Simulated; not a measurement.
# C6H18ClHfN3: single points with varied inputs

Aim: run C6H18ClHfN3 under a spread of inputs, and see what each costs and gives.

Computed with an electronic-structure code, Gaussian basis. Level: the settings change from run to run.

### 1 The geometry

An earlier PBE0-D4 in a triple-zeta def2 set relaxation fixed the geometry. Hf takes a core potential in def2 sets; no spin-orbit term is included.

29 atoms, charge 0, spin multiplicity 1.

Atoms are counted from 1 here; the program's logs count them from 0.

Bond lengths: C1–N2 1.448 Å, C1–H12 1.100 Å, C1–H13 1.098 Å, C1–H14 1.099 Å, N2–C3 1.442 Å, N2–Hf4 2.033 Å, C3–H15 1.092 Å, C3–H16 1.100 Å, C3–H17 1.100 Å, Hf4–Cl5 2.403 Å, Hf4–N6 2.033 Å, Hf4–N9 2.033 Å, N6–C7 1.448 Å, N6–C8 1.442 Å, C7–H18 1.098 Å, C7–H19 1.100 Å, C7–H20 1.099 Å, C8–H21 1.100 Å and more. Angles: N2–C1–H12 111.7°, N2–C1–H13 111.1°, N2–C1–H14 111.8°, H12–C1–H13 107.2°, H12–C1–H14 107.8°, H13–C1–H14 106.9°, C1–N2–C3 112.2°, C1–N2–Hf4 117.2°, C3–N2–Hf4 130.6°, N2–C3–H15 110.6°, N2–C3–H16 111.7°, N2–C3–H17 111.5°, H15–C3–H16 108.1°, H15–C3–H17 107.7°, H16–C3–H17 107.2°, N2–Hf4–Cl5 111.3°, N2–Hf4–N6 107.6°, N2–Hf4–N9 107.6° and more.

### 2 wPBEh/def2-TZVP

Input file in.yaml:

```yaml
crystal:
  periodic: [false, false, false]
  atoms:
    - {symbol: C, position_ang: [-1.706328, -2.478250, 0.313154]}
    - {symbol: N, position_ang: [-1.476877, -1.065193, 0.528041]}
    - {symbol: C, position_ang: [-2.234006, -0.554224, 1.643470]}
    - {symbol: Hf, position_ang: [-0.240296, -0.116482, -0.776813]}
    - {symbol: Cl, position_ang: [-0.942791, -0.456057, -3.049496]}
    - {symbol: N, position_ang: [-0.234699, 1.857631, -0.292150]}
    - {symbol: C, position_ang: [-1.457358, 2.597996, -0.521288]}
    - {symbol: C, position_ang: [0.823223, 2.696671, 0.213132]}
    - {symbol: N, position_ang: [1.638684, -0.828621, -0.470368]}
    - {symbol: C, position_ang: [2.133481, -1.798224, 0.474771]}
    - {symbol: C, position_ang: [2.678079, -0.349536, -1.356780]}
    - {symbol: H, position_ang: [-1.403101, -3.076372, 1.184764]}
    - {symbol: H, position_ang: [-1.134023, -2.845755, -0.548247]}
    - {symbol: H, position_ang: [-2.764597, -2.694268, 0.110111]}
    - {symbol: H, position_ang: [-2.044990, 0.512670, 1.779382]}
    - {symbol: H, position_ang: [-3.315464, -0.693154, 1.497994]}
    - {symbol: H, position_ang: [-1.964598, -1.064080, 2.580049]}
    - {symbol: H, position_ang: [-2.245960, 1.946546, -0.919165]}
    - {symbol: H, position_ang: [-1.841761, 3.045014, 0.407050]}
    - {symbol: H, position_ang: [-1.314048, 3.408629, -1.249414]}
    - {symbol: H, position_ang: [0.547678, 3.157292, 1.173128]}
    - {symbol: H, position_ang: [1.060360, 3.514728, -0.482971]}
    - {symbol: H, position_ang: [1.732660, 2.113680, 0.372892]}
    - {symbol: H, position_ang: [2.921584, -1.372336, 1.112817]}
    - {symbol: H, position_ang: [2.563866, -2.675123, -0.030821]}
    - {symbol: H, position_ang: [1.328664, -2.144324, 1.126573]}
    - {symbol: H, position_ang: [3.485412, 0.151297, -0.802996]}
    - {symbol: H, position_ang: [2.279987, 0.375938, -2.077738]}
    - {symbol: H, position_ang: [3.127231, -1.166103, -1.939081]}
basis:
  gaussian: {orbitals: def2-TZVP}
hamiltonian: {xc: {name: wPBEh}}
output: {forces: true}
```

The run is started by

```bash
$ dft run in.yaml --threads 11 --pin off --events-out ev --progress --plain --max-ram 174080MiB --backend cuda --devices 0, --max-vram 75GiB
```

Standard output, cut to the lines that bear on the results:

```text
Functional definition: wPBEh
  name "wPBEh"
  cite "Heyd, Scuseria & Ernzerhof, J. Chem. Phys. 118, 8207 (2003) doi:10.1063/1.1564060"
  cite "Krukau, Vydrov, Izmaylov & Scuseria, J. Chem. Phys. 125, 224106 (2006) doi:10.1063/1.2404663"
  cite "Heyd & Scuseria, J. Chem. Phys. 120, 7274 (2004) doi:10.1063/1.1668634"
  cite "Ernzerhof & Perdew, J. Chem. Phys. 109, 3313 (1998) doi:10.1063/1.476928"
  cite "Perdew, Burke & Ernzerhof, Phys. Rev. Lett. 77, 3865 (1996) doi:10.1103/PhysRevLett.77.3865"
  parent pbe
[...]
2998 factors; their error is unknown
213 factors; integrals over basis functions are off by at most 2.4e-7 eV
[...]
mean field -24808.17900557 eV, -911.6837628672 hartree, gradient 1.7e-5 eV, S^2 0.000000; 0 other end points of the search recorded, 0 dependent functions left out
[...]
reference -24808.17907655 eV, -911.6837654755 hartree; 52, 52 occupied and 412, 412 virtual orbitals, 2998 factors
Total energy: -24808.17907655 eV, -911.6837654755 hartree
Atom 0 at    -1.706328    -2.478250     0.313154 Å, force     0.040508     0.055538    -0.041141 eV/Å
Atom 1 at    -1.476877    -1.065193     0.528041 Å, force    -0.051265    -0.036722     0.052451 eV/Å
Atom 2 at    -2.234006    -0.554224     1.643470 Å, force     0.016740     0.010759    -0.017968 eV/Å
Atom 3 at    -0.240296    -0.116482    -0.776813 Å, force     0.015960     0.009048     0.053643 eV/Å
[...]
Atom 13 at    -2.764597    -2.694268     0.110111 Å, force     0.004214    -0.002734     0.002551 eV/Å
Atom 14 at    -2.044990     0.512670     1.779382 Å, force    -0.006101    -0.009943     0.005435 eV/Å
Atom 15 at    -3.315464    -0.693154     1.497994 Å, force     0.003055    -0.000693     0.004905 eV/Å
Atom 16 at    -1.964598    -1.064080     2.580049 Å, force    -0.005471     0.002372    -0.001506 eV/Å
Atom 17 at    -2.245960     1.946546    -0.919165 Å, force     0.003043     0.009311     0.001067 eV/Å
Atom 18 at    -1.841761     3.045014     0.407050 Å, force     0.000375     0.002678    -0.006021 eV/Å
Atom 19 at    -1.314048     3.408629    -1.249414 Å, force    -0.002920    -0.000755     0.004783 eV/Å
Atom 20 at     0.547678     3.157292     1.173128 Å, force     0.004015     0.002464    -0.003984 eV/Å
Atom 21 at     1.060360     3.514728    -0.482971 Å, force    -0.000088     0.000386     0.005876 eV/Å
Atom 22 at     1.732660     2.113680     0.372892 Å, force    -0.004981     0.011877     0.001446 eV/Å
Atom 23 at     2.921584    -1.372336     1.112817 Å, force     0.000769    -0.005751    -0.000441 eV/Å
Atom 24 at     2.563866    -2.675123    -0.030821 Å, force     0.003306     0.000231     0.004005 eV/Å
Atom 25 at     1.328664    -2.144324     1.126573 Å, force     0.012129    -0.001872    -0.000568 eV/Å
Atom 26 at     3.485412     0.151297    -0.802996 Å, force     0.001652    -0.003805    -0.004338 eV/Å
Atom 27 at     2.279987     0.375938    -2.077738 Å, force     0.007757    -0.005076     0.000736 eV/Å
Atom 28 at     3.127231    -1.166103    -1.939081 Å, force     0.003385     0.002563     0.000871 eV/Å
Dipole moment:     0.178496     0.086228     0.576638 e Å
```

Run time: 6.5 s. Hardware: 1 × H100 with 11 threads of AMD EPYC 7R13, shared host.

Largest force 0.083 eV/Å, dipole 2.93 D.

### 3 B97/def2-TZVP

Options: charge +1, multiplicity 2, a point charge of 0.50 e beside it.

Changes to in.yaml since step 2:

```diff
@@ -33,4 +33,6 @@
 basis:
-  gaussian: {orbitals: def2-TZVP}
-hamiltonian: {xc: {name: wPBEh}}
+  gaussian: {orbitals: def2-TZVP, point_charges: [{charge: 0.50, position_ang: [6.139, 0.111, -0.299]}]}
+total_charge: 1
+magnetization: {spin_polarized: true, initial_magnetization: 1}
+hamiltonian: {xc: {name: B97}}
 output: {forces: true}
```

Same command.

Standard output, cut to the lines that bear on the results:

```text
Functional definition: B97
  name "B97"
  cite "Becke, J. Chem. Phys. 107, 8554 (1997) doi:10.1063/1.475007"
[...]
      + integral(e_c_pw_opposite_spin*poly(b97_u_opposite, cos0, cos1, cos2))
2973 factors; their error is unknown
[...]
mean field -24810.40276821 eV, -911.7654846367 hartree, gradient 1.3e-5 eV, S^2 0.766055; 6 other end points of the search recorded, 0 dependent functions left out
[...]
reference -24810.40280970 eV, -911.7654861616 hartree; 52, 51 occupied and 412, 413 virtual orbitals, 2973 factors
Total energy: -24810.40280970 eV, -911.7654861616 hartree
Atom 0 at    -1.706328    -2.478250     0.313154 Å, force     0.137362    -0.459859    -0.471320 eV/Å
Atom 1 at    -1.476877    -1.065193     0.528041 Å, force    -1.281352    -0.749035     0.649365 eV/Å
Atom 2 at    -2.234006    -0.554224     1.643470 Å, force     0.299305     0.455992     0.519044 eV/Å
[...]
Atom 19 at    -1.314048     3.408629    -1.249414 Å, force     0.091184     0.000226     0.057633 eV/Å
Atom 20 at     0.547678     3.157292     1.173128 Å, force    -0.082281     0.030955    -0.058270 eV/Å
Atom 21 at     1.060360     3.514728    -0.482971 Å, force    -0.104151    -0.015193    -0.024426 eV/Å
Atom 22 at     1.732660     2.113680     0.372892 Å, force     0.009920     0.005644    -0.003460 eV/Å
Atom 23 at     2.921584    -1.372336     1.112817 Å, force    -0.004688     0.014256     0.030614 eV/Å
Atom 24 at     2.563866    -2.675123    -0.030821 Å, force    -0.067413     0.005041    -0.025727 eV/Å
Atom 25 at     1.328664    -2.144324     1.126573 Å, force     0.040771    -0.071569     0.063047 eV/Å
Atom 26 at     3.485412     0.151297    -0.802996 Å, force     0.009290     0.096703     0.119753 eV/Å
Atom 27 at     2.279987     0.375938    -2.077738 Å, force     0.077067     0.021341    -0.038958 eV/Å
Atom 28 at     3.127231    -1.166103    -1.939081 Å, force    -0.030231    -0.015474     0.001427 eV/Å
Dipole moment:    -0.469948     0.249020     1.109529 e Å
```

It took 14 s on 1 × H100 with 11 threads of AMD EPYC 7R13, shared host.

Largest force 1.620 eV/Å, ⟨S²⟩ 0.766.

### 4 SPW92/def2-TZVP

This run has charge +1, multiplicity 2.

Changes to in.yaml since step 3:

```diff
@@ -33,6 +33,6 @@
 basis:
-  gaussian: {orbitals: def2-TZVP, point_charges: [{charge: 0.50, position_ang: [6.139, 0.111, -0.299]}]}
+  gaussian: {orbitals: def2-TZVP}
 total_charge: 1
 magnetization: {spin_polarized: true, initial_magnetization: 1}
-hamiltonian: {xc: {name: B97}}
+hamiltonian: {xc: {name: SPW92}}
 output: {forces: true}
```

Same command.

Standard output, cut to the lines that bear on the results:

```text
Functional definition: SPW92
  name "SPW92"
  cite "Dirac, Proc. Camb. Phil. Soc. 26, 376 (1930) doi:10.1017/S0305004100016108"
  cite "Slater, Phys. Rev. 81, 385 (1951) doi:10.1103/PhysRev.81.385"
  cite "Perdew & Wang, Phys. Rev. B 45, 13244 (1992) doi:10.1103/PhysRevB.45.13244"
[...]
2938 factors; their error is unknown
[...]
mean field -24675.41270057 eV, -906.8046911506 hartree, gradient 1.6e-5 eV, S^2 0.752983; 6 other end points of the search recorded, 0 dependent functions left out
[...]
reference -24675.41275942 eV, -906.8046933133 hartree; 52, 51 occupied and 412, 413 virtual orbitals, 2938 factors
Total energy: -24675.41275942 eV, -906.8046933133 hartree
Atom 0 at    -1.706328    -2.478250     0.313154 Å, force     0.277466     0.575851    -0.221954 eV/Å
Atom 1 at    -1.476877    -1.065193     0.528041 Å, force    -0.845588    -0.576254     0.463694 eV/Å
[...]
Atom 19 at    -1.314048     3.408629    -1.249414 Å, force     0.126643     0.212579    -0.144225 eV/Å
Atom 20 at     0.547678     3.157292     1.173128 Å, force    -0.146834     0.163792     0.186698 eV/Å
Atom 21 at     1.060360     3.514728    -0.482971 Å, force    -0.027257     0.180207    -0.226149 eV/Å
Atom 22 at     1.732660     2.113680     0.372892 Å, force     0.309252    -0.170438     0.017222 eV/Å
Atom 23 at     2.921584    -1.372336     1.112817 Å, force     0.254373     0.119198     0.071374 eV/Å
Atom 24 at     2.563866    -2.675123    -0.030821 Å, force     0.104333    -0.167870    -0.216168 eV/Å
Atom 25 at     1.328664    -2.144324     1.126573 Å, force    -0.260274    -0.148054     0.190175 eV/Å
Atom 26 at     3.485412     0.151297    -0.802996 Å, force     0.185205     0.077003     0.209644 eV/Å
Atom 27 at     2.279987     0.375938    -2.077738 Å, force    -0.136201     0.214718    -0.222467 eV/Å
Atom 28 at     3.127231    -1.166103    -1.939081 Å, force     0.099981    -0.262872    -0.067578 eV/Å
Dipole moment:     0.310771     0.151561     1.004749 e Å
```

Run time: 9.5 s. Hardware: 1 × H100 with 11 threads of AMD EPYC 7R13, shared host.

Largest force 1.126 eV/Å, ⟨S²⟩ 0.753.

### 5 SVWN5/def2-TZVPD

Set apart from the defaults: multiplicity 3, atoms shaken by 0.08 Å.

Input file in.yaml:

```yaml
crystal:
  periodic: [false, false, false]
  atoms:
    - {symbol: C, position_ang: [-1.767264, -2.457041, 0.359630]}
    - {symbol: N, position_ang: [-1.415816, -1.117266, 0.625044]}
    - {symbol: C, position_ang: [-2.170187, -0.632441, 1.639080]}
    - {symbol: Hf, position_ang: [-0.225091, -0.074453, -0.509702]}
    - {symbol: Cl, position_ang: [-0.871837, -0.490279, -3.021910]}
    - {symbol: N, position_ang: [-0.194898, 1.859165, -0.032339]}
    - {symbol: C, position_ang: [-1.461768, 2.532343, -0.574687]}
    - {symbol: C, position_ang: [0.740017, 2.673559, 0.251152]}
    - {symbol: N, position_ang: [1.682886, -0.796322, -0.449414]}
    - {symbol: C, position_ang: [2.239090, -1.811336, 0.519798]}
    - {symbol: C, position_ang: [2.714930, -0.239508, -1.401299]}
    - {symbol: H, position_ang: [-1.505832, -3.015611, 1.158316]}
    - {symbol: H, position_ang: [-1.050406, -2.778906, -0.457055]}
    - {symbol: H, position_ang: [-2.684022, -2.715487, -0.007422]}
    - {symbol: H, position_ang: [-2.140375, 0.502187, 1.766243]}
    - {symbol: H, position_ang: [-3.336875, -0.871732, 1.385513]}
    - {symbol: H, position_ang: [-1.893880, -1.069358, 2.558596]}
    - {symbol: H, position_ang: [-2.222707, 1.972101, -0.972312]}
    - {symbol: H, position_ang: [-1.806488, 2.861073, 0.416680]}
    - {symbol: H, position_ang: [-1.284452, 3.376840, -1.234015]}
    - {symbol: H, position_ang: [0.533619, 3.079190, 1.056839]}
    - {symbol: H, position_ang: [1.095335, 3.438495, -0.644593]}
    - {symbol: H, position_ang: [1.784774, 2.073304, 0.443251]}
    - {symbol: H, position_ang: [3.065776, -1.351967, 1.058173]}
    - {symbol: H, position_ang: [2.505007, -2.627517, -0.132249]}
    - {symbol: H, position_ang: [1.373038, -1.954807, 1.162223]}
    - {symbol: H, position_ang: [3.466234, 0.158104, -0.792996]}
    - {symbol: H, position_ang: [2.335098, 0.352525, -2.129678]}
    - {symbol: H, position_ang: [3.150813, -1.170213, -2.033430]}
basis:
  gaussian: {orbitals: def2-TZVPD}
magnetization: {spin_polarized: true, initial_magnetization: 2}
hamiltonian: {xc: {name: SVWN5}}
output: {forces: true}
```

Same command.

Standard output, cut to the lines that bear on the results:

```text
Functional definition: SVWN5
  name "SVWN5"
  cite "Dirac, Proc. Camb. Phil. Soc. 26, 376 (1930) doi:10.1017/S0305004100016108"
  cite "Slater, Phys. Rev. 81, 385 (1951) doi:10.1103/PhysRev.81.385"
  cite "Vosko, Wilk & Nusair, Can. J. Phys. 58, 1200 (1980) doi:10.1139/p80-159"
[...]
3146 factors; their error is unknown
[...]
mean field -24675.46500820 eV, -906.8066134204 hartree, gradient 1.9e-5 eV, S^2 2.002337; 10 other end points of the search recorded, 0 dependent functions left out
[...]
reference -24675.46509735 eV, -906.8066166967 hartree; 53, 51 occupied and 531, 533 virtual orbitals, 3146 factors
Total energy: -24675.46509735 eV, -906.8066166967 hartree
Atom 0 at    -1.767264    -2.457041     0.359630 Å, force     4.257780     1.450627    -3.249927 eV/Å
Atom 1 at    -1.415816    -1.117266     0.625044 Å, force    -1.753513    -0.879725    -0.956746 eV/Å
[...]
Atom 19 at    -1.284452     3.376840    -1.234015 Å, force     0.509119     0.344482    -0.236561 eV/Å
Atom 20 at     0.533619     3.079190     1.056839 Å, force    -1.439190     5.440224     8.179530 eV/Å
Atom 21 at     1.095335     3.438495    -0.644593 Å, force    -0.940319    -1.058928     1.724234 eV/Å
Atom 22 at     1.784774     2.073304     0.443251 Å, force    -1.890366     1.088403    -0.177459 eV/Å
Atom 23 at     3.065776    -1.351967     1.058173 Å, force     0.647038    -0.025989     0.318516 eV/Å
Atom 24 at     2.505007    -2.627517    -0.132249 Å, force     0.392930    -1.048879     0.014971 eV/Å
Atom 25 at     1.373038    -1.954807     1.162223 Å, force    -0.069157    -0.696011     0.621548 eV/Å
Atom 26 at     3.466234     0.158104    -0.792996 Å, force     1.750686     1.041181     0.843975 eV/Å
Atom 27 at     2.335098     0.352525    -2.129678 Å, force    -1.566203     2.479686    -2.193429 eV/Å
Atom 28 at     3.150813    -1.170213    -2.033430 Å, force    -0.475062     1.645508     1.287075 eV/Å
Dipole moment:     0.225908     0.125476     0.508594 e Å
```

It took 19 s on 1 × H100 with 11 threads of AMD EPYC 7R13, shared host.

Largest force 11.835 eV/Å, dipole 2.74 D, ⟨S²⟩ 2.002.

### 6 CAM-B3LYP/def2-SVP

Set apart from the defaults: atoms shaken by 0.03 Å, D3(BJ) with three-body dispersion, high accuracy.

Input file in.yaml:

```yaml
crystal:
  periodic: [false, false, false]
  atoms:
    - {symbol: C, position_ang: [-1.728221, -2.471549, 0.324901]}
    - {symbol: N, position_ang: [-1.523162, -1.019707, 0.471770]}
    - {symbol: C, position_ang: [-2.249505, -0.605521, 1.637100]}
    - {symbol: Hf, position_ang: [-0.172395, -0.116290, -0.761550]}
    - {symbol: Cl, position_ang: [-0.916879, -0.453809, -3.076189]}
    - {symbol: N, position_ang: [-0.235346, 1.846817, -0.276104]}
    - {symbol: C, position_ang: [-1.473803, 2.596540, -0.506381]}
    - {symbol: C, position_ang: [0.810882, 2.728089, 0.236102]}
    - {symbol: N, position_ang: [1.649662, -0.805720, -0.480903]}
    - {symbol: C, position_ang: [2.171491, -1.818728, 0.460224]}
    - {symbol: C, position_ang: [2.690085, -0.379737, -1.346498]}
    - {symbol: H, position_ang: [-1.330746, -3.077668, 1.181036]}
    - {symbol: H, position_ang: [-1.120848, -2.833206, -0.575596]}
    - {symbol: H, position_ang: [-2.699481, -2.683101, 0.134554]}
    - {symbol: H, position_ang: [-2.023050, 0.497039, 1.764332]}
    - {symbol: H, position_ang: [-3.327422, -0.688711, 1.470848]}
    - {symbol: H, position_ang: [-1.959642, -1.081263, 2.583963]}
    - {symbol: H, position_ang: [-2.271397, 1.908398, -0.903064]}
    - {symbol: H, position_ang: [-1.801717, 3.066256, 0.390723]}
    - {symbol: H, position_ang: [-1.315927, 3.368292, -1.246256]}
    - {symbol: H, position_ang: [0.542658, 3.159157, 1.196209]}
    - {symbol: H, position_ang: [1.064500, 3.472234, -0.481476]}
    - {symbol: H, position_ang: [1.777489, 2.098145, 0.343503]}
    - {symbol: H, position_ang: [2.918912, -1.357244, 1.086448]}
    - {symbol: H, position_ang: [2.601440, -2.698546, -0.020245]}
    - {symbol: H, position_ang: [1.384185, -2.157386, 1.140793]}
    - {symbol: H, position_ang: [3.487630, 0.099516, -0.801387]}
    - {symbol: H, position_ang: [2.323473, 0.368176, -2.098087]}
    - {symbol: H, position_ang: [3.108761, -1.181984, -1.969033]}
basis:
  gaussian: {orbitals: def2-SVP}
hamiltonian: {xc: {name: CAM-B3LYP}, dispersion: d3bjatm}
accuracy: high
output: {forces: true}
```

The run is started by

```bash
$ dft run in.yaml --threads 11 --pin off --events-out ev --progress --plain --max-ram 174080MiB --backend cpu
```

Standard output, cut to the lines that bear on the results:

```text
Functional definition: CAM-B3LYP
  name "CAM-B3LYP"
  cite "Yanai, Tew & Handy, Chem. Phys. Lett. 393, 51 (2004) doi:10.1016/j.cplett.2004.06.011"
  cite "Iikura, Tsuneda, Yanai & Hirao, J. Chem. Phys. 115, 3540 (2001) doi:10.1063/1.1383587"
  cite "Becke, Phys. Rev. A 38, 3098 (1988) doi:10.1103/PhysRevA.38.3098"
  cite "Lee, Yang & Parr, Phys. Rev. B 37, 785 (1988) doi:10.1103/PhysRevB.37.785"
  cite "Vosko, Wilk & Nusair, Can. J. Phys. 58, 1200 (1980) doi:10.1139/p80-159"
[...]
  # Exact exchange under (alpha + beta erf(omega r))/r, Becke's under what is left of 1/r.
[...]
6809 factors; integrals over basis functions are off by at most 4.5e-8 eV
1071 factors; integrals over basis functions are off by at most 2.3e-9 eV
[...]
Atom 19 at    -1.315927     3.368292    -1.246256 Å, force     0.035701     0.607411    -0.625506 eV/Å
Atom 20 at     0.542658     3.159157     1.196209 Å, force    -0.037488     0.350422     0.487081 eV/Å
Atom 21 at     1.064500     3.472234    -0.481476 Å, force     0.154184     1.317126    -0.789029 eV/Å
Atom 22 at     1.777489     2.098145     0.343503 Å, force    -1.291216     0.955803     0.187327 eV/Å
Atom 23 at     2.918912    -1.357244     1.086448 Å, force     0.798640     0.231258     0.474024 eV/Å
Atom 24 at     2.601440    -2.698546    -0.020245 Å, force     0.159689    -0.231912    -0.414767 eV/Å
Atom 25 at     1.384185    -2.157386     1.140793 Å, force    -0.244288    -0.107988     0.024407 eV/Å
Atom 26 at     3.487630     0.099516    -0.801387 Å, force     0.830606     0.383158     0.402457 eV/Å
Atom 27 at     2.323473     0.368176    -2.098087 Å, force     0.085960    -0.174430     0.388358 eV/Å
Atom 28 at     3.108761    -1.181984    -1.969033 Å, force     0.152658    -0.336118     0.044267 eV/Å
Dipole moment:     0.347455     0.065476     0.676841 e Å
```

Wall time 20 s (11 threads of AMD EPYC 7R13, shared host); peak memory 3.7 GiB.

Largest force 5.288 eV/Å, dipole 3.67 D.

(Part 1 of 2 ends here.)
